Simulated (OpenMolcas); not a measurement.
# W⁵⁺ among point charges: CASSCF and CASPT2 levels and susceptibility

Aim: the splitting of the states of W⁵⁺ in the field of 6 point charges, its lowest levels with spin-orbit coupling and its magnetic susceptibility.

The numbers are computed with OpenMolcas 26.06 (state-averaged CASSCF and CASPT2, spin-orbit coupling by RASSI with atomic mean-field integrals), except any that are marked as measured or tabulated.

## (1) The system

- Species: W⁵⁺ (tungsten, Z = 74, 69 electrons)
- Basis: ANO-RCC-VDZP [7s6p4d2f1g], 68 functions
- Scalar Hamiltonian: DKH2, point nucleus
- Inactive shells: 1s 2s 2p 3s 3p 3d 4s 4p 4d 4f 5s 5p
- Active space: 1 electron in 5 orbitals (5d)
- Some configurations of this space: 5d
- Orbitals: optimised for each spin and parity, averaged over all roots

The outer shells:

5d
```
5d [↑ ][  ][  ][  ][  ]
```

The ion sits among 6 point charges of -1 e arranged as an octahedron (Oh), 2.13 Å from the ion.

The work runs as a chain of OpenMolcas steps in one folder; each step below is one input file. Labels, J, g values, rates, χT and fits are worked out afterwards by a script from the matrices that RASSI stores. The input lists half of the charges; inversion (Group=XYZ) makes the rest.

## (2) GATEWAY and SEWARD: basis and integrals

Contents of a.inp:

```
&GATEWAY
Coord
1

W 0.0 0.0 0.0
Basis=ANO-RCC-VDZP
Group=XYZ
NoMove
AngMom=0.0 0.0 0.0
AMFI
XField
3 Angstrom 0
2.130000 0.000000 0.000000 -1.000000
0.000000 2.130000 0.000000 -1.000000
0.000000 0.000000 2.130000 -1.000000
&SEWARD
```

On the command line:

```console
$ OMP_NUM_THREADS=1 MOLCAS_MEM=1689 MOLCAS_PROJECT=a pymolcas a.inp > a.log
```

The program printed:

```text
Basis set label: W.ANO-RCC...7S6P4D2F1G.

      Electronic valence basis set:
      ------------------
      Associated Effective Charge  74.000000 au
      Associated Actual Charge     74.000000 au
      Nuclear Model: Point charge

      Shell  nPrim  nBasis  Cartesian Spherical Contaminant
         s      24       7        X
         p      21       6        X
         d      15       4                 X
         f      11       2                 X
         g       4       1                 X
                  Relativistic Douglas-Kroll-Hess integrals:
                    - DKH order of Hamiltonian: 2
                    - DKH order of Properties : 0
                  Atomic mean-field integrals
```

## (3) CASSCF: doublets of even parity, 5 roots

Contents of a.inp:

```
&RASSCF
FileOrb=start.orb
Symmetry=1
Spin=2
nActEl=1 0 0
Inactive=15 19
Ras2=5 0
CIRoot=5 5 1
SDav=5
CIMx=300
Iter=120 100
PrWF=0.3
OrbListing=Nothing
MaxOrb=0
>>> COPY $Project.JobIph JOB001
```

start.orb holds the contracted functions of the basis, ordered by shell, or the orbitals of the step before.

The program printed, cut to the lines that bear on the results:

```text
[...]
      Number of active orbitals                  5
[...]
      Spin quantum number                      0.5
[...]
      Active orbitals                            5   0
[...]
      Number of CSFs                             5
      Number of root(s) required                 5
[...]
      Convergence after  8 iterations
[...]
      Natural orbitals and occupation numbers for root  1
      sym 1:   1.000000   0.000000   0.000000   0.000000   0.000000
      Natural orbitals and occupation numbers for root  2
      sym 1:  -0.000000  -0.000000  -0.000000   1.000000   0.000000
      Natural orbitals and occupation numbers for root  3
      sym 1:   0.000000   1.000000   0.000000  -0.000000   0.000000
::    RASSCF root number  1 Total energy: -16129.92706169
::    RASSCF root number  2 Total energy: -16129.92706169
::    RASSCF root number  3 Total energy: -16129.92706169
::    RASSCF root number  4 Total energy: -16129.90445732
::    RASSCF root number  5 Total energy: -16129.90445732
```

## (4) State interaction with spin-orbit coupling

Contents of a.inp:

```
&RASSI
NrOfJobIphs=1 5
1 2 3 4 5
IphNames
JOB001
EJob
SpinOrbit
DIPRint=1.0
SOCoupling=1000.0
Subsets=2
Property=9
'ANGMOM' 1 'ANGMOM' 2 'ANGMOM' 3 'MLTPL  1' 1 'MLTPL  1' 2 'MLTPL  1' 3
'AMFI' 1 'AMFI' 2 'AMFI' 3
SOProperty=3
'ANGMOM' 1 'ANGMOM' 2 'ANGMOM' 3
```

The program printed, cut to the lines that bear on the results:

```text
SPIN-FREE ENERGIES:
  (Shifted by EMIN (a.u.) =     -16129.9270616902)
 SF State       Relative EMIN(au)   Rel lowest level(eV)    D:o, cm**(-1)      L_eff
     1             0.0000000000        0.0000000000              0.0000         2.0
     2             0.0000000000        0.0000000000              0.0000         2.0
     3             0.0000000000        0.0000000000              0.0000         2.0
     4             0.0226043740        0.6150963513           4961.0866         2.0
     5             0.0226043740        0.6150963513           4961.0866         2.0
     Dipole printing threshold changed to   1.00000000E+00
Eigenvalues of complex Hamiltonian:
   -----------------------------------
  (Shifted by EMIN (a.u.) =     -16129.9270616902)
 SO State       Relative EMIN(au)   Rel lowest level(eV)    D:o, cm**(-1)     J-value
     1            -0.0208286304        0.0000000000              0.0000         1.3
     2            -0.0208286304        0.0000000000              0.0000         1.3
     3            -0.0208286304        0.0000000001              0.0000         1.1
     4            -0.0208286304        0.0000000001              0.0000         1.1
     5             0.0180555014        1.0580911294           8534.0805         2.0
     6             0.0180555014        1.0580911294           8534.0805         2.0
     7             0.0344052537        1.5029905525          12122.4363         2.0
     8             0.0344052537        1.5029905525          12122.4363         2.0
     9             0.0344052537        1.5029905524          12122.4363         1.9
    10             0.0344052537        1.5029905524          12122.4363         1.9
Weights of the five most important spin-orbit-free states for each spin-orbit state.
[...]
```

These steps took 1.6 s in all on 1 thread of Arm Neoverse V2, shared host.

States without spin-orbit coupling:

```tsv
state	degeneracy	E (cm-1)	free-ion L (%)
2T2	3	0	D (100)
2E	2	4961	D (100)
```

With spin-orbit coupling:

```json
{"E (cm-1)": "0.0", "Degeneracy": "4", "Label": "Γ8", "2S+1": "2", "g": ""}
{"E (cm-1)": "8534", "Degeneracy": "2", "Label": "Γ7", "2S+1": "2", "g": "2.00 2.00 2.00"}
{"E (cm-1)": "12122", "Degeneracy": "4", "Label": "Γ8", "2S+1": "2", "g": ""}
```

Principal g values are given for doublets only; a zero marks a field direction without first-order Zeeman splitting.

Powder χT (cm³ K/mol): 0.25 at 2 K, 0.25 at 5 K, 0.25 at 10 K, 0.25 at 20 K, 0.25 at 50 K, 0.25 at 100 K, 0.25 at 150 K, 0.25 at 200 K, 0.25 at 250 K, 0.25 at 300 K.

A ligand-field fit to the states below 45000 cm-1 gives 10Dq = 4961 cm-1, the gap between the two states.

Orbitals of the lowest block (energies include the constant potential of the surroundings):

```tsv
shell	space	energy (hartree)	mean occupation	⟨r²⟩ (bohr²)
1s	inactive	-2564.2932	2.000	0.000431
2s	inactive	-448.6447	2.000	0.00704
2p	inactive	-393.9840	6.000	0.00582
3s	inactive	-106.1460	2.000	0.0460
3p	inactive	-89.5578	6.000	0.0466
3d	inactive	-69.6828	10.000	0.0390
4s	inactive	-23.6454	2.000	0.229
4p	inactive	-18.0762	6.000	0.259
4d	inactive	-10.7239	10.000	0.304
4f	inactive	-2.5425	14.000	0.488
5s	inactive	-4.0976	2.000	1.30
5p	inactive	-2.5453	6.000	1.55
5d	RAS2		1.000	2.97
```

## (5) CASPT2: IPEA 0.25, imaginary shift 0.1 (closed shells correlated: 4f 5s 5p)

Contents of a.inp:

```
>>> COPY JOB001 $Project.JobIph
&CASPT2
Multistate=5 1 2 3 4 5
NoMult
Frozen=14 9
IPEA=0.25
Imaginary=0.1
MaxIter=60
WThr=0.0 0.3 0.05
PrWF=0.5
NoMix
```

On the command line:

```console
$ OMP_NUM_THREADS=1 MOLCAS_MEM=1689 MOLCAS_PROJECT=a pymolcas a.inp > a.log
```

The program printed:

```text
Orbital specifications:
      -----------------------

      Symmetry species                           1   2
                                                ag  au
      Frozen orbitals                           14   9
      Inactive orbitals                          1  10
      Active orbitals                            5   0
      Secondary orbitals                        16  13
      Deleted orbitals                           0   0
      Number of basis functions                 36  32
Type of calculation                        SS-CASPT2
      Fock operator                              state-specific
      IPEA shift                                 0.25
      Real shift                                 0.00
      Imaginary shift                            0.10
      The input orbitals will be transformed to quasi-canonical
Reference energy:      -16129.9270616902
      E2 (Non-variational):      -0.7246795087
      Shift correction:          -0.0000965068
      E2 (Variational):          -0.7247760156
      Total energy:          -16130.6518377058
      Residual norm:              0.0000000879
      Reference weight:           0.93160
      Contributions to the CASPT2 correlation energy
      Active & Virtual Only:          0.0000000000
      One Inactive Excited:          -0.0431325056
      Two Inactive Excited:          -0.6815470032
Reference energy:      -16129.9270616902
      E2 (Non-variational):      -0.7249663531
      Shift correction:          -0.0000968419
      E2 (Variational):          -0.7250631950
      Total energy:          -16130.6521248852
      Residual norm:              0.0000000883
      Reference weight:           0.93150
      Contributions to the CASPT2 correlation energy
      Active & Virtual Only:          0.0000000000
      One Inactive Excited:          -0.0434199358
      Two Inactive Excited:          -0.6815464173
::    CASPT2 Root  1     Total energy: -16130.65183771
::    CASPT2 Root  2     Total energy: -16130.65212489
::    CASPT2 Root  3     Total energy: -16130.65212486
::    CASPT2 Root  4     Total energy: -16130.62934590
::    CASPT2 Root  5     Total energy: -16130.62933305
```

This run took 0.82 s in all on 1 thread of Arm Neoverse V2, shared host.

SS-CASPT2: lowest energy less the reference's lowest, -0.7250 hartree; reference weights 0.931 to 0.932.

Spin-free states, with their symmetry labels:

```tsv
state	degeneracy	E (cm-1)	free-ion L (%)
2T2	3	0	D (100)
2E	2	4980	D (100)
```

With spin-orbit coupling:

| E (cm-1) | Degeneracy | Label | 2S+1 | g |
| --- | --- | --- | --- | --- |
| 0 | 4 | Γ8 | 2 |  |
| 8530 | 2 | Γ7 | 2 | 2.00 2.00 2.00 |
| 12130 | 4 | Γ8 | 2 |  |

Powder χT (cm³ K/mol): 0.25 at 2 K, 0.25 at 5 K, 0.25 at 10 K, 0.25 at 20 K, 0.25 at 50 K, 0.25 at 100 K, 0.25 at 150 K, 0.25 at 200 K, 0.25 at 250 K, 0.25 at 300 K.

A ligand-field fit to the states below 45000 cm-1 gives 10Dq = 4980 cm-1, the gap between the two states.

## (6) The methods side by side

A. CASSCF
B. SS-CASPT2, IPEA 0.25, imaginary shift 0.1 (closed shells correlated: 4f 5s 5p)

```tsv
method	ground state	first state of that spin (cm-1)	first gap with spin-orbit (cm-1)	χT at 300 K
A	2T2	2E 4961	8534.1	0.25
B	2T2	2E 4980	8530.1	0.25
```

## (7) Summary of results

| quantity | value |
| --- | --- |
| method | SS-CASPT2, IPEA 0.25, imaginary shift 0.1 (closed shells correlated: 4f 5s 5p) |
| spin-free ground state | 2T2, 3-fold in its orbital part |
| first state of the same spin within the active space | 2E at 4980 cm⁻¹ |
| lowest level | 4-fold Γ8 |
| next level | 8530.1 cm⁻¹ |
| χT at 300 K | 0.25 cm³ K/mol |
| effective moment at 300 K | 1.42 μB |

Cost by method:

```tsv
method	time of its own steps	time with the reference
A. CASSCF	1.6 s	1.6 s
B. SS-CASPT2, IPEA 0.25, imaginary shift 0.1, +4f 5s 5p	0.82 s	2.4 s
```

Times are of one thread on a shared host.

The spin-free ground state (2T2) comes to 100 % from free-ion D terms and keeps the highest spin of the shell. χT at 300 K is 0.25, against 0.38 cm³ K/mol for the spin alone, so orbital moment lowers it. A ligand-field fit to the states below 45000 cm-1 gives 10Dq = 4980 cm-1, the gap between the two states. CASPT2 does not keep the components of a term degenerate, and the means are used. The field of point charges can differ much from that of real complexes. Point charges carry no covalency, so the field is a model and not that of real ligands.
